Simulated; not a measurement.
# AlInSb2: N on a Sb site

What does N on a Sb site do to the electrons of AlInSb2 (P-4m2 host)? The defect is relaxed in a supercell and its densities are compared with the perfect crystal's.

Method: DFT PBE, scalar-relativistic, plane waves, PAW.

**1. The structure to begin with**

The structure is tetragonal, space group P-4m2 (No. 115). The conventional cell has a = 4.506 Å, b = 4.506 Å, c = 6.349 Å, α = 90.00°, β = 90.00°, γ = 90.00°. Al (site symmetry -4m2) is surrounded by 4 Sb at 2.70 Å. Around In (site symmetry -4m2) lie 4 Sb at 2.82 Å. Sb (site symmetry 2mm) has 2 Al at 2.70 Å and 2 In at 2.82 Å in its first shell of neighbours.

Structure file:

```cif
data_structure
_symmetry_space_group_name_H-M 'P 1'
_symmetry_Int_Tables_number 1
_cell_length_a 12.7454
_cell_length_b 12.7454
_cell_length_c 15.5709
_cell_angle_alpha 114.159
_cell_angle_beta 114.159
_cell_angle_gamma 90.000
_cell_volume 2062.66
loop_
_atom_site_label
_atom_site_type_symbol
_atom_site_fract_x
_atom_site_fract_y
_atom_site_fract_z
_atom_site_occupancy
Al1 Al 0.00000 0.00000 0.00000 1
Al2 Al 0.00000 0.00000 0.50000 1
Al3 Al 0.00000 0.50000 0.50000 1
Al4 Al 0.50000 0.00000 0.00000 1
Al5 Al 0.75000 0.25000 0.50000 1
Al6 Al 0.00000 0.50000 0.00000 1
Al7 Al 0.50000 0.00000 0.50000 1
Al8 Al 0.75000 0.25000 0.00000 1
Al9 Al 0.50000 0.50000 0.50000 1
Al10 Al 0.75000 0.75000 0.00000 1
Al11 Al 0.25000 0.25000 0.50000 1
Al12 Al 0.50000 0.50000 0.00000 1
Al13 Al 0.75000 0.75000 0.50000 1
Al14 Al 0.25000 0.25000 0.00000 1
Al15 Al 0.25000 0.75000 0.00000 1
Al16 Al 0.25000 0.75000 0.50000 1
In1 In 0.87500 0.12500 0.25000 1
In2 In 0.87500 0.12500 0.75000 1
In3 In 0.87500 0.62500 0.75000 1
In4 In 0.37500 0.12500 0.25000 1
In5 In 0.62500 0.37500 0.75000 1
In6 In 0.87500 0.62500 0.25000 1
In7 In 0.37500 0.12500 0.75000 1
In8 In 0.62500 0.37500 0.25000 1
In9 In 0.37500 0.62500 0.75000 1
In10 In 0.62500 0.87500 0.25000 1
In11 In 0.12500 0.37500 0.75000 1
In12 In 0.37500 0.62500 0.25000 1
In13 In 0.62500 0.87500 0.75000 1
In14 In 0.12500 0.37500 0.25000 1
In15 In 0.12500 0.87500 0.25000 1
In16 In 0.12500 0.87500 0.75000 1
Sb1 Sb 0.93334 0.43334 0.61668 1
Sb2 Sb 0.68334 0.18334 0.61668 1
Sb3 Sb 0.93334 0.43334 0.11668 1
Sb4 Sb 0.68334 0.18334 0.11668 1
Sb5 Sb 0.93334 0.93334 0.11668 1
Sb6 Sb 0.43334 0.43334 0.61668 1
Sb7 Sb 0.68334 0.68334 0.11668 1
Sb8 Sb 0.93334 0.93334 0.61668 1
Sb9 Sb 0.18334 0.18334 0.61668 1
Sb10 Sb 0.43334 0.43334 0.11668 1
Sb11 Sb 0.68334 0.68334 0.61668 1
Sb12 Sb 0.18334 0.18334 0.11668 1
Sb13 Sb 0.43334 0.93334 0.11668 1
Sb14 Sb 0.18334 0.68334 0.11668 1
Sb15 Sb 0.43334 0.93334 0.61668 1
Sb16 Sb 0.18334 0.68334 0.61668 1
Sb17 Sb 0.81666 0.06666 0.38332 1
Sb18 Sb 0.81666 0.06666 0.88332 1
Sb19 Sb 0.56666 0.31666 0.38332 1
Sb20 Sb 0.81666 0.56666 0.88332 1
Sb21 Sb 0.31666 0.06666 0.38332 1
Sb22 Sb 0.56666 0.31666 0.88332 1
Sb23 Sb 0.81666 0.56666 0.38332 1
Sb24 Sb 0.31666 0.06666 0.88332 1
Sb25 Sb 0.56666 0.81666 0.88332 1
Sb26 Sb 0.06666 0.31666 0.38332 1
Sb27 Sb 0.31666 0.56666 0.88332 1
Sb28 Sb 0.56666 0.81666 0.38332 1
Sb29 Sb 0.06666 0.31666 0.88332 1
Sb30 Sb 0.31666 0.56666 0.38332 1
Sb31 Sb 0.06666 0.81666 0.88332 1
Sb32 Sb 0.06666 0.81666 0.38332 1
```

The runs take a perfect supercell of 64 atoms; the defect goes to fractional position (0.933, 0.433, 0.617).

**2. The perfect supercell**

input.yaml reads:

```yaml
crystal:
  lattice:
    - [-9.012331, -9.012331, 0.0]
    - [9.012331, -9.012331, 0.0]
    - [0.0, 9.012331, 12.697646]
  atoms:
    - { symbol: Al, position: [0.0, 0.0, 0.0] }
    - { symbol: Al, position: [0.0, 0.0, 0.5] }
    - { symbol: Al, position: [0.0, 0.5, 0.5] }
    - { symbol: Al, position: [0.5, 0.0, 0.0] }
    - { symbol: Al, position: [0.75, 0.25, 0.5] }
    - { symbol: Al, position: [0.0, 0.5, 0.0] }
    - { symbol: Al, position: [0.5, 0.0, 0.5] }
    - { symbol: Al, position: [0.75, 0.25, 0.0] }
    - { symbol: Al, position: [0.5, 0.5, 0.5] }
    - { symbol: Al, position: [0.75, 0.75, 0.0] }
    - { symbol: Al, position: [0.25, 0.25, 0.5] }
    - { symbol: Al, position: [0.5, 0.5, 0.0] }
    - { symbol: Al, position: [0.75, 0.75, 0.5] }
    - { symbol: Al, position: [0.25, 0.25, 0.0] }
    - { symbol: Al, position: [0.25, 0.75, 0.0] }
    - { symbol: Al, position: [0.25, 0.75, 0.5] }
    - { symbol: In, position: [0.875, 0.125, 0.25] }
    - { symbol: In, position: [0.875, 0.125, 0.75] }
    - { symbol: In, position: [0.875, 0.625, 0.75] }
    - { symbol: In, position: [0.375, 0.125, 0.25] }
    - { symbol: In, position: [0.625, 0.375, 0.75] }
    - { symbol: In, position: [0.875, 0.625, 0.25] }
    - { symbol: In, position: [0.375, 0.125, 0.75] }
    - { symbol: In, position: [0.625, 0.375, 0.25] }
    - { symbol: In, position: [0.375, 0.625, 0.75] }
    - { symbol: In, position: [0.625, 0.875, 0.25] }
    - { symbol: In, position: [0.125, 0.375, 0.75] }
    - { symbol: In, position: [0.375, 0.625, 0.25] }
    - { symbol: In, position: [0.625, 0.875, 0.75] }
    - { symbol: In, position: [0.125, 0.375, 0.25] }
    - { symbol: In, position: [0.125, 0.875, 0.25] }
    - { symbol: In, position: [0.125, 0.875, 0.75] }
    - { symbol: Sb, position: [0.933341, 0.433341, 0.616682] }
    - { symbol: Sb, position: [0.683341, 0.183341, 0.616682] }
    - { symbol: Sb, position: [0.933341, 0.433341, 0.116682] }
    - { symbol: Sb, position: [0.683341, 0.183341, 0.116682] }
    - { symbol: Sb, position: [0.933341, 0.933341, 0.116682] }
    - { symbol: Sb, position: [0.433341, 0.433341, 0.616682] }
    - { symbol: Sb, position: [0.683341, 0.683341, 0.116682] }
    - { symbol: Sb, position: [0.933341, 0.933341, 0.616682] }
    - { symbol: Sb, position: [0.183341, 0.183341, 0.616682] }
    - { symbol: Sb, position: [0.433341, 0.433341, 0.116682] }
    - { symbol: Sb, position: [0.683341, 0.683341, 0.616682] }
    - { symbol: Sb, position: [0.183341, 0.183341, 0.116682] }
    - { symbol: Sb, position: [0.433341, 0.933341, 0.116682] }
    - { symbol: Sb, position: [0.183341, 0.683341, 0.116682] }
    - { symbol: Sb, position: [0.433341, 0.933341, 0.616682] }
    - { symbol: Sb, position: [0.183341, 0.683341, 0.616682] }
    - { symbol: Sb, position: [0.816659, 0.066659, 0.383318] }
    - { symbol: Sb, position: [0.816659, 0.066659, 0.883318] }
    - { symbol: Sb, position: [0.566659, 0.316659, 0.383318] }
    - { symbol: Sb, position: [0.816659, 0.566659, 0.883318] }
    - { symbol: Sb, position: [0.316659, 0.066659, 0.383318] }
    - { symbol: Sb, position: [0.566659, 0.316659, 0.883318] }
    - { symbol: Sb, position: [0.816659, 0.566659, 0.383318] }
    - { symbol: Sb, position: [0.316659, 0.066659, 0.883318] }
    - { symbol: Sb, position: [0.566659, 0.816659, 0.883318] }
    - { symbol: Sb, position: [0.066659, 0.316659, 0.383318] }
    - { symbol: Sb, position: [0.316659, 0.566659, 0.883318] }
    - { symbol: Sb, position: [0.566659, 0.816659, 0.383318] }
    - { symbol: Sb, position: [0.066659, 0.316659, 0.883318] }
    - { symbol: Sb, position: [0.316659, 0.566659, 0.383318] }
    - { symbol: Sb, position: [0.066659, 0.816659, 0.883318] }
    - { symbol: Sb, position: [0.066659, 0.816659, 0.383318] }
basis:
  ecutwfc: 420
  fft_grid_basis: typed
kpoints:
  mp_grid: { grid: [1, 1, 1] }
hamiltonian:
  xc: pbe
  pseudopotentials: { kind: paw }
scf:
  occupations: { method: gaussian, width: 0.05 }
output:
  forces: true
  stress: false
  eigenvalues: true
  bader: false
  write_density: true
  volumetric_format: npy
```

Run with:

```
$ dft run input.yaml --threads 8 --pin off --max-ram 16384MiB --backend cpu --events-out ev --progress --plain --runs-dir out
```

Standard output, cut to the lines that bear on the results:

```text
Warning: RAYON_NUM_THREADS=8 ignored (pool sized by the plan → 8); use --threads N
[...]
Pseudopotentials: kind: paw
Pseudopotential: Al, paw, valence charge 3, recommended cutoff 420 eV (normal), Al.paw
Pseudopotential: In, paw, valence charge 13, recommended cutoff 420 eV (normal), In.paw
Pseudopotential: Sb, paw, valence charge 15, recommended cutoff 420 eV (normal), Sb.paw
Functional definition: PBE
[...]
Crystal: 64 atoms, lattice volume = 2062.659 Å³
Basis set: ecut = 420 eV, 40335 PW (Γ), exchange–correlation on 180×180×216 points (8 copies of the dense FFT grid, shifted against one another)
Bands: 442, of which v1, the nominal top of the filled ones, is band 368 counted from 1 (367 counted from 0)
[...]
SCF iter   8: F=-305674.796917 eV  HF=-305674.796917 eV  |F-HF|=2.70e-8  |Δ(HF+E_count)|=   4.08e-7  Δρ=7.41e-7  dr2=2.01e-8  ethr=1.36e-11  ⟨swp⟩=11.0  Hψ=1848  notcnv=0
[...]
SCF converged after 8 iterations
Free energy (F): -305674.796917 eV
[...]
E sigma→0 (E₀):  -305674.796917 eV
Fermi energy:    6.827723 eV
[...]
--- Forces (eV/Å), atoms counted from 1 ---
  atom   1  Al    -0.00000000    -0.00000000    -0.00000000
  atom   2  Al    -0.00000000     0.00000000     0.00000000
  atom   3  Al     0.00000000    -0.00000000    -0.00000000
  atom   4  Al     0.00000000    -0.00000000    -0.00000000
  atom   5  Al    -0.00000000     0.00000000    -0.00000000
  atom   6  Al    -0.00000000    -0.00000000     0.00000000
  atom   7  Al     0.00000000    -0.00000000    -0.00000000
  atom   8  Al    -0.00000000     0.00000000    -0.00000000
[...]
--- Band table (eV) ---
[...]
```

Run time: 14 s. Hardware: 8 threads of Arm Neoverse V1, shared host; peak memory 2.8 GiB.

**3. Relaxing the defect cell**

Atoms within 3.2 Å of the site are nudged at random by about 0.03 Å, and the nearest get small starting moments, so that symmetry and spin can break.

input.yaml: that of step 2 with these lines changed.

```diff
@@ -8,5 +8,5 @@
     - { symbol: Al, position: [0.0, 0.0, 0.5] }
-    - { symbol: Al, position: [0.0, 0.5, 0.5] }
+    - { symbol: Al, position: [0.0036636567, 0.5012856743, 0.5030385851], spin: 0.5 }
     - { symbol: Al, position: [0.5, 0.0, 0.0] }
-    - { symbol: Al, position: [0.75, 0.25, 0.5] }
+    - { symbol: Al, position: [0.7507298698, 0.2460831405, 0.4981278551], spin: 0.5 }
     - { symbol: Al, position: [0.0, 0.5, 0.0] }
@@ -24,3 +24,3 @@
     - { symbol: In, position: [0.875, 0.125, 0.75] }
-    - { symbol: In, position: [0.875, 0.625, 0.75] }
+    - { symbol: In, position: [0.8757235266, 0.6227993345, 0.7481262901], spin: 0.5 }
     - { symbol: In, position: [0.375, 0.125, 0.25] }
@@ -32,3 +32,3 @@
     - { symbol: In, position: [0.625, 0.875, 0.25] }
-    - { symbol: In, position: [0.125, 0.375, 0.75] }
+    - { symbol: In, position: [0.1284630741, 0.3747333264, 0.7508826542], spin: 0.5 }
     - { symbol: In, position: [0.375, 0.625, 0.25] }
@@ -38,3 +38,3 @@
     - { symbol: In, position: [0.125, 0.875, 0.75] }
-    - { symbol: Sb, position: [0.933341, 0.433341, 0.616682] }
+    - { symbol: "N", position: [0.9315374376, 0.4350438961, 0.619632292], spin: 0.5 }
     - { symbol: Sb, position: [0.683341, 0.183341, 0.616682] }
@@ -70,2 +70,4 @@
     - { symbol: Sb, position: [0.066659, 0.816659, 0.383318] }
+magnetization:
+  spin_polarized: true
 basis:
@@ -83,5 +85,10 @@
   stress: false
-  eigenvalues: true
+  eigenvalues: false
   bader: false
-  write_density: true
+  write_density: false
   volumetric_format: npy
+  populations: true
+relax:
+  adjacent_minimum: "off"
+  max_steps: 30
+  f_tol: 0.05
```

Run with:

```
$ dft run input.yaml --threads 8 --pin off --max-ram 16384MiB --backend cpu --events-out ev --progress --plain --runs-dir out
```

Standard output:

```text
settings of this run that can trade accuracy for cost: output.eigenvalues: false. Do not mix this run's numbers with those of runs without the same settings; the input reference describes each key
Warning: RAYON_NUM_THREADS=8 ignored (pool sized by the plan → 8); use --threads N
Engine: dft, aarch64-unknown-linux-gnu
Pseudopotentials: kind: paw
Pseudopotential: Al, paw, valence charge 3, recommended cutoff 420 eV (normal), Al.paw
Pseudopotential: In, paw, valence charge 13, recommended cutoff 420 eV (normal), In.paw
Pseudopotential: N, paw, valence charge 5, recommended cutoff 420 eV (normal), N.paw
Pseudopotential: Sb, paw, valence charge 15, recommended cutoff 420 eV (normal), Sb.paw
Functional definition: PBE
  parameter kappa = 0.804
  parameter beta = 0.06672455060314922
  exchange = pbe_x(kappa = kappa, mu = beta*pi^2/3)
  correlation = pbe_c(beta = beta)
Crystal: 64 atoms, lattice volume = 2062.659 Å³
Basis set: ecut = 420 eV, 40335 PW (Γ), exchange–correlation on 180×180×216 points (8 copies of the dense FFT grid, shifted against one another)
Bands: 438, of which v1, the nominal top of the filled ones, is band 363 counted from 1 (362 counted from 0)
Symmetry: 1 space group operations
Space group: P1 (ITA 1), of the structure as read, at distance tolerance 1.3e-4 Å
Magnetic group: BNS 1.1 (UNI 1), of the structure as read, at distance tolerance 1.3e-4 Å
k-points: 1
Non-local potential: Al, projectors of the file, l = 0: 2, l = 1: 2, l = 2: 1
Non-local potential: In, projectors of the file, l = 0: 2, l = 1: 2, l = 2: 2, l = 3: 2
Non-local potential: N, projectors of the file, l = 0: 2, l = 1: 2, l = 2: 1
Non-local potential: Sb, projectors of the file, l = 0: 2, l = 1: 2, l = 2: 2, l = 3: 2
PAW form: soft (Blöchl's): semilocal exchange-correlation on the pseudo side does not see the compensation charge
PAW one-centre angular grid: Al, 110 points (default); XC on 64 Gauss nodes
PAW one-centre angular grid: In, 590 points (default); XC on 64 Gauss nodes
PAW one-centre angular grid: N, 110 points (default); XC on 64 Gauss nodes
PAW one-centre angular grid: Sb, 590 points (default); XC on 64 Gauss nodes
Initial density: superposition of atomic densities (chi_scale 0.1, normalization cell, long waves kept (reshape's long-wave potential 0.35 eV rms))
Starting moments: Σ|m| = 2.5 μB on 5 of 64 sites
Initial wavefunctions: pseudopotential atomic-orbital guess
Functional: x = pbe(κ = 0.804, μ = 0.2195149727645171), c = pbe(β = 0.06672455060314922)
SCF iter   1: F=—  HF=-299577.257363 eV  |F-HF|=—  |Δ(HF+E_count)|=         —  Δρ=2.07e-2 (↑2.06e-2 ↓2.07e-2)  dr2=1.12e2  dr2_m=3.32e-1  M=1.679 μB ∫|m|=1.865 μB  β_m=0.30  ethr=3.10e-3  ⟨swp⟩=7.0  Hψ=3681  notcnv=0  defer=3
preconditioner: auto → Kerker (q_TF=auto, 2.293 Å⁻¹)  [metal: Δε(μ)=0.041 eV  Ē_g=10.953 eV  σ=0.050 eV  W_gap=0.43  n_scr=436 (ndim 8)  ℏωp=16.7 eV  f_vac=0.001  D(μ)=32.81/eV (n_scr^D=178)]
spin=Collinear: Kerker preconditioning applied to the charge; magnetization (m = ρ↑ − ρ↓) channel mixes plain (no charge-response kernel on spin).
SCF iter   2: F=—  HF=-299573.839757 eV  |F-HF|=—  |Δ(HF+E_count)|=    3.42e0  Δρ=1.55e-2 (↑1.36e-2 ↓1.55e-2)  dr2=2.50e1  dr2_m=2.40e-1  M=0.000 μB ∫|m|=0.503 μB  β_m=0.30  ethr=3.10e-3  ⟨swp⟩=3.0  Hψ=1298  notcnv=0  defer=82
preconditioner: auto → Resta (q_TF=auto, 2.293 Å⁻¹)  ε∞=3.3  [insulator: Δε(μ)=0.394 eV  Ē_g=11.020 eV  σ=0.050 eV  W_gap=1.00  n_scr=436 (ndim 8)  ℏωp=16.7 eV  f_vac=0.000  D(μ)=0.00/eV (n_scr^D=0)  ε∞_Penn≈3.3]
spin=Collinear: Resta preconditioning applied to the charge; magnetization (m = ρ↑ − ρ↓) channel mixes plain (no charge-response kernel on spin).
SCF iter   3: F=—  HF=-299570.995187 eV  |F-HF|=—  |Δ(HF+E_count)|=    2.84e0  Δρ=8.70e-3 (↑8.70e-3 ↓8.40e-3)  dr2=8.05e0  dr2_m=9.92e-2  M=0.276 μB ∫|m|=0.645 μB  β_m=0.30  ethr=3.10e-3  ⟨swp⟩=2.0  Hψ=1275  notcnv=0  defer=127
[... 158 lines left out ...]
    - { symbol: Sb, position: [0.17928783202599288, 0.18943231055177084, 0.6187164575594933] }
    - { symbol: Sb, position: [0.43070153561468516, 0.4334485204752866, 0.11418395412820932] }
    - { symbol: Sb, position: [0.6896016519515781, 0.6792195867558675, 0.618813201153889] }
    - { symbol: Sb, position: [0.18359590302198311, 0.18334599136647461, 0.1172160891650963] }
    - { symbol: Sb, position: [0.4336963549620685, 0.933649199493688, 0.11734482957374405] }
    - { symbol: Sb, position: [0.18260877407505224, 0.682436013243222, 0.11502993064738097] }
    - { symbol: Sb, position: [0.4329359186110794, 0.9326774491132934, 0.615827047344678] }
    - { symbol: Sb, position: [0.1673849437834543, 0.667341165833437, 0.6095828655639978] }
    - { symbol: Sb, position: [0.8211340767664679, 0.08227026695362441, 0.3941915361145432] }
    - { symbol: Sb, position: [0.8187970280000316, 0.06687905473885064, 0.8848030619343082] }
    - { symbol: Sb, position: [0.5822826400091248, 0.32108406588866334, 0.3940500540968836] }
    - { symbol: Sb, position: [0.8208077757311418, 0.56442377035786, 0.874994114937629] }
    - { symbol: Sb, position: [0.31941747360090245, 0.06893794828118455, 0.3852781256068739] }
    - { symbol: Sb, position: [0.5670396664378823, 0.3184638431096792, 0.8847332090781981] }
    - { symbol: Sb, position: [0.82319091892187, 0.5619266299327796, 0.39425079955284026] }
    - { symbol: Sb, position: [0.3164652136682263, 0.06785921521151889, 0.884889556532745] }
    - { symbol: Sb, position: [0.5680756153661128, 0.8161819885607668, 0.8849748898190701] }
    - { symbol: Sb, position: [0.06203629960027479, 0.3232825868047774, 0.39440046050868616] }
    - { symbol: Sb, position: [0.30459336031149253, 0.5606046066305035, 0.8749050869380919] }
    - { symbol: Sb, position: [0.5690969708439572, 0.8192879198727577, 0.38513984117689654] }
    - { symbol: Sb, position: [0.06458250532056381, 0.32046527605960845, 0.8750941398258586] }
    - { symbol: Sb, position: [0.3158150982006712, 0.5660092601447603, 0.3850601915801129] }
    - { symbol: Sb, position: [0.060762660551236525, 0.8042659319280134, 0.8748503987937413] }
    - { symbol: Sb, position: [0.0662845197224044, 0.8157759329496446, 0.38516466914289305] }
--- Löwdin populations: 64 sites ---
  site symbol       q [e]    m [muB]
     0     Al      2.9668    -0.0000
     1     Al      2.9590     0.0000
     2     Al      2.6470     0.0000
     3     Al      2.9555    -0.0000
     4     Al      2.6474     0.0000
     5     Al      2.9655    -0.0000
     6     Al      2.9568     0.0000
     7     Al      2.9555     0.0000
     8     Al      2.9591     0.0000
     9     Al      2.9666    -0.0000
    10     Al      2.9589     0.0000
    11     Al      2.9668    -0.0000
    12     Al      2.9591     0.0000
    13     Al      2.9665    -0.0000
    14     Al      2.9656    -0.0000
    15     Al      2.9570     0.0000
    16     In     13.0354     0.0000
    17     In     13.0368    -0.0000
    18     In     12.8435    -0.0000
    19     In     13.0396    -0.0000
    20     In     13.0368    -0.0000
    21     In     13.0395    -0.0000
    22     In     13.0482     0.0000
    23     In     13.0355    -0.0000
    24     In     13.0368    -0.0000
    25     In     13.0395     0.0000
    26     In     12.8434    -0.0000
    27     In     13.0297     0.0000
    28     In     13.0482     0.0000
    29     In     13.0394     0.0000
    30     In     13.0297    -0.0000
    31     In     13.0368    -0.0000
    32      N      5.9153    -0.0000
    33     Sb     14.9710    -0.0000
    34     Sb     14.9513    -0.0000
    35     Sb     14.9535    -0.0000
    36     Sb     14.9445    -0.0000
    37     Sb     14.9466    -0.0000
    38     Sb     14.9539    -0.0000
    39     Sb     14.9466    -0.0000
    40     Sb     14.9577     0.0000
    41     Sb     14.9445    -0.0000
    42     Sb     14.9577     0.0000
    43     Sb     14.9540    -0.0000
    44     Sb     14.9514    -0.0000
    45     Sb     14.9504    -0.0000
    46     Sb     14.9640    -0.0000
    47     Sb     14.9709    -0.0000
    48     Sb     14.9606    -0.0000
    49     Sb     14.9498     0.0000
    50     Sb     14.9605     0.0000
    51     Sb     14.9597    -0.0000
    52     Sb     14.9510    -0.0000
    53     Sb     14.9499     0.0000
    54     Sb     14.9606    -0.0000
    55     Sb     14.9498    -0.0000
    56     Sb     14.9498     0.0000
    57     Sb     14.9607    -0.0000
    58     Sb     14.9594    -0.0000
    59     Sb     14.9509    -0.0000
    60     Sb     14.9597    -0.0000
    61     Sb     14.9508     0.0000
    62     Sb     14.9594    -0.0000
    63     Sb     14.9508    -0.0000
  spilling = 0.002081 (of n_electrons = 726.000000)
settings of this run that can trade accuracy for cost: output.eigenvalues: false. Do not mix this run's numbers with those of runs without the same settings; the input reference describes each key
```

It took 3 min on 8 threads of Arm Neoverse V1, shared host; peak memory 4.7 GiB.

```csv
step,energy from step 1 (eV),largest force component (eV/Å)
1,0.000,1.707
2,-1.395,1.403
3,-2.510,1.344
4,-3.354,0.887
5,-3.414,0.504
6,-3.718,0.090
7,-3.726,0.017
```

(Continued in part 2 of 3.)
